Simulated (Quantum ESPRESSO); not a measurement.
Runs of Quantum ESPRESSO 7.5 on TePdSe. It takes space group P3m1 (No. 156, trigonal). Conventional cell: a = 3.927 Å, b = 3.927 Å, c = 5.029 Å, α = 90.00°, β = 90.00°, γ = 120.00°. Te (site symmetry 3m) is surrounded by 3 Pd at 2.66 Å. Pd (site symmetry 3m) has 3 Se at 2.60 Å and 3 Te at 2.66 Å as nearest neighbours. Around Se (site symmetry 3m) lie 3 Pd at 2.60 Å. The cell comes from a database or a generator and needn't be the stable form of this composition.

```tsv
task	level	potentials or basis	cell	k mesh	cutoff (eV)	SCF threshold	symmetry	form of the LDA correlation	mesh quality	gap on the mesh (eV)	pressure (GPa)	V0 of scaled cells (Å³/atom)	B0 (GPa)	largest force (eV/Å)
equation of state	PBEsol	GBRV 1.5 PBEsol	as given	8 × 8 × 5	612	6e-10 Ry	-	-	not flagged	-	-	21.88	(b)	-
band structure	PBEsol	GBRV 1.5 PBEsol	as given	8 × 8 × 5	612	6e-10 Ry	-	-	not flagged	none	-2.4	-	-	0.26
single point	PBEsol	GBRV 1.5 PBEsol	atoms moved at random, drawn with an rms of 0.05 Å	8 × 8 × 5	612	6e-10 Ry	-	-	not flagged	none	-2.0	-	-	0.56
single point	PBEsol	GBRV 1.5 PBEsol	as given	8 × 8 × 5	612	6e-10 Ry	-	-	not flagged	none	-2.4	-	-	0.26
equation of state	r2SCAN	SG15 PBE 1.2	as given	4 × 4 × 3	952	1e-08 Ry	off	-	coarse	-	-	(a)	98	-
equation of state	LDA	GBRV 1.5 LDA	as given	8 × 8 × 5	612	6e-10 Ry	-	PZ81	not flagged	-	-	21.43	(c)	-
band structure	r2SCAN	SG15 PBE 1.2	as given	6 × 6 × 4	952	1e-08 Ry	off	-	coarse	none	-0.1	-	-	0.13
```

Alike in all rows: no spin polarisation; smearing fermi-dirac 0.05 eV.

Q: Estimate the missing entries.

A: (a) 22.36; (b) 105; (c) 113.

Caveats: some runs use coarse meshes; the cell was scaled at fixed shape and fractional positions, which overstates the stiffness of a crystal with free parameters, most of all of layers and chains (some runs); spin-orbit coupling is left out, which moves the levels of the heavy elements (some runs); the potentials were made for another functional, which shifts forces and pressure (some runs).

A k mesh can miss the band edges, and the runs leave out spin-orbit coupling on Pd, Se, Te.

A gap of «none» marks a metal or a gap under the smearing width.

The runs don't all hold the same shells in valence.

Wall time of the runs with 3 atoms in the input: PBEsol single point (2 runs), 22 to 67 s each; PBEsol band structure, 62 s; LDA equation of state, 2.6 min; PBEsol equation of state, 2.6 min; r2SCAN band structure, 6.2 min; r2SCAN equation of state, 14 min. They ran on 2 MPI ranks of Arm Neoverse V2. Launch command of the longest: `OMP_NUM_THREADS=1 mpirun -n 2 pw.x -nk 2 -in pw.in > pw.out`. The times give a sense of scale, and aren't a controlled comparison. The hosts were shared, so the times are rough.
